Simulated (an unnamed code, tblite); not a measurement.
# Li$_{2}$MgBr$_{4}$ with GFN1-xTB from a Python script

These are simulated results from tblite 0.8.0, not measurements. The cell began as a database structure and was relaxed with r2SCAN in plane waves (unnamed code). It may be hypothetical. All runs are without spin polarisation.

Space group Cmmm (No. 65), orthorhombic; conventional cell a = 7.794 Å, b = 11.023 Å, c = 3.865 Å, 23.72 Å³ an atom. Around Li lie 6 Br at 2.75–2.76 Å; around Mg lie 6 Br at 2.67–2.68 Å; around Br lie 2 Mg at 2.68 Å and 2 Li at 2.76 Å; around Br lie 1 Mg at 2.67 Å and 4 Li at 2.75 Å.

tblite solves periodic systems at the zone centre alone, so the script builds a cluster of 1×1×3 conventional cells (42 atoms), which folds in a coarse mesh of k points.

Input script:

```python
import json
from ase import Atoms
from ase.build import make_supercell
from ase.units import Bohr, GPa, Hartree
from tblite.interface import Calculator

atoms = Atoms(['Li', 'Li', 'Mg', 'Br', 'Br', 'Br', 'Br'],
              cell=[[3.89716907, -5.51130547, 0.0], [3.89716907, 5.51130547, 0.0], [0.0, 0.0, 3.86493637]],
              scaled_positions=[[0.0, 0.5, 0.5], [0.5, 0.0, 0.5], [0.0, 0.0, 0.0], [0.238244155, 0.238244155, 0.5], [0.761755845, 0.761755845, 0.5], [0.757917344, 0.242082656, 0.0], [0.242082656, 0.757917344, 0.0]],
              pbc=True)
cluster = make_supercell(atoms, [[1, 1, 0], [-1, 1, 0], [0, 0, 3]])
calc = Calculator('GFN1-xTB', cluster.numbers, cluster.positions / Bohr, lattice=cluster.cell[:] / Bohr, periodic=cluster.pbc)
calc.set('temperature', 0.02 / Hartree)
calc.set('max-iter', 150)
res = calc.singlepoint()
levels = res.get('orbital-energies') * Hartree
nv = round(res.get('orbital-occupations').sum() / 2)
cells = len(cluster) // len(atoms)
out = {'energy_per_cell': res.get('energy') * Hartree / cells, 'homo': levels[nv - 1], 'lumo': levels[nv],
       'stress': (-res.get('virial') * Hartree / cluster.get_volume() / GPa).tolist(), 'charges': res.get('charges')[:len(atoms)].tolist(), 'electrons': 2 * nv / cells}
json.dump(out, open('results.json', 'w'))
for key, value in out.items():
    print(key, value)
```

Command: `python run.py`.

Output:

```
------------------------------------------------------------
  cycle        total energy    energy error   density error
------------------------------------------------------------
      1     -102.5175733039  -1.0235848E+02   6.1663529E-01
      2     -103.6902981178  -1.1727248E+00   3.0875373E-01
      3     -103.7851882896  -9.4890172E-02   2.3365559E-01
      4     -104.0801755095  -2.9498722E-01   2.2478996E-02
      5     -104.0896074569  -9.4319474E-03   1.6717768E-03
      6     -104.0896600109  -5.2554028E-05   4.7518039E-04
      7     -104.0896601431  -1.3218063E-07   1.6955424E-04
      8     -104.0896605145  -3.7141876E-07   7.4129643E-05
      9     -104.0896606129  -9.8357916E-08   2.0147512E-06
------------------------------------------------------------

energy_per_cell -472.070656013745
homo -11.195584734858818
lumo -8.794365404730266
stress [[1.3456664621415928, 5.00261944781195e-07, 2.6027756596524003e-08], [5.002619447610942e-07, -1.2897778258350139, 8.647628744301588e-08], [2.6027756518786473e-08, 8.647628740617168e-08, 0.23554073084927601]]
charges [0.15695607890387886, 0.15696158225633028, 0.36603563379559156, -0.17113638386958205, -0.17113679285720998, -0.1688448877166984, -0.16884304909658931]
electrons 32.0
```

The cycle table is in hartree for the whole cluster, and the lines after it are in eV (the energy for one cell). The printed stress is in GPa and positive in compression, and the pressure is its mean diagonal.

GFN1-xTB gives a gap of 2.40 eV. On the same cell, plane-wave PBE (unnamed code, 4×4×6 k points and the special points) gives a gap of 4.59 eV and r2SCAN a gap of 5.41 eV; on shared hosts these took about 12 and 23 core-seconds on the 7-atom cell. Semilocal gaps usually lie below measured ones. xTB was fitted to molecules, so gaps, charges and pressures of solids can be far off, and the gap also depends on the size of the cluster.

The same script was run on cells scaled at fixed shape and fractional coordinates:

```csv
volume (Å³/atom),energy (meV/atom),"pressure (GPa, positive in compression)",gap (eV)
20.87,51.8,6.53,2.71
22.29,11.8,2.72,2.54
23.72,0.0,0.10,2.40
25.14,7.8,-1.74,2.27
26.56,29.2,-3.01,2.16
```

A Birch-Murnaghan fit puts the minimum at 23.78 Å³/atom, 0.3 % above the given cell, with a bulk modulus of 35.9 GPa at fixed shape.

xTB was fitted mostly to molecules, and a small cluster samples few k points, so gaps, pressures and kinks along a curve can be far from a solid's.

The runs are scalar-relativistic, without spin-orbit coupling.
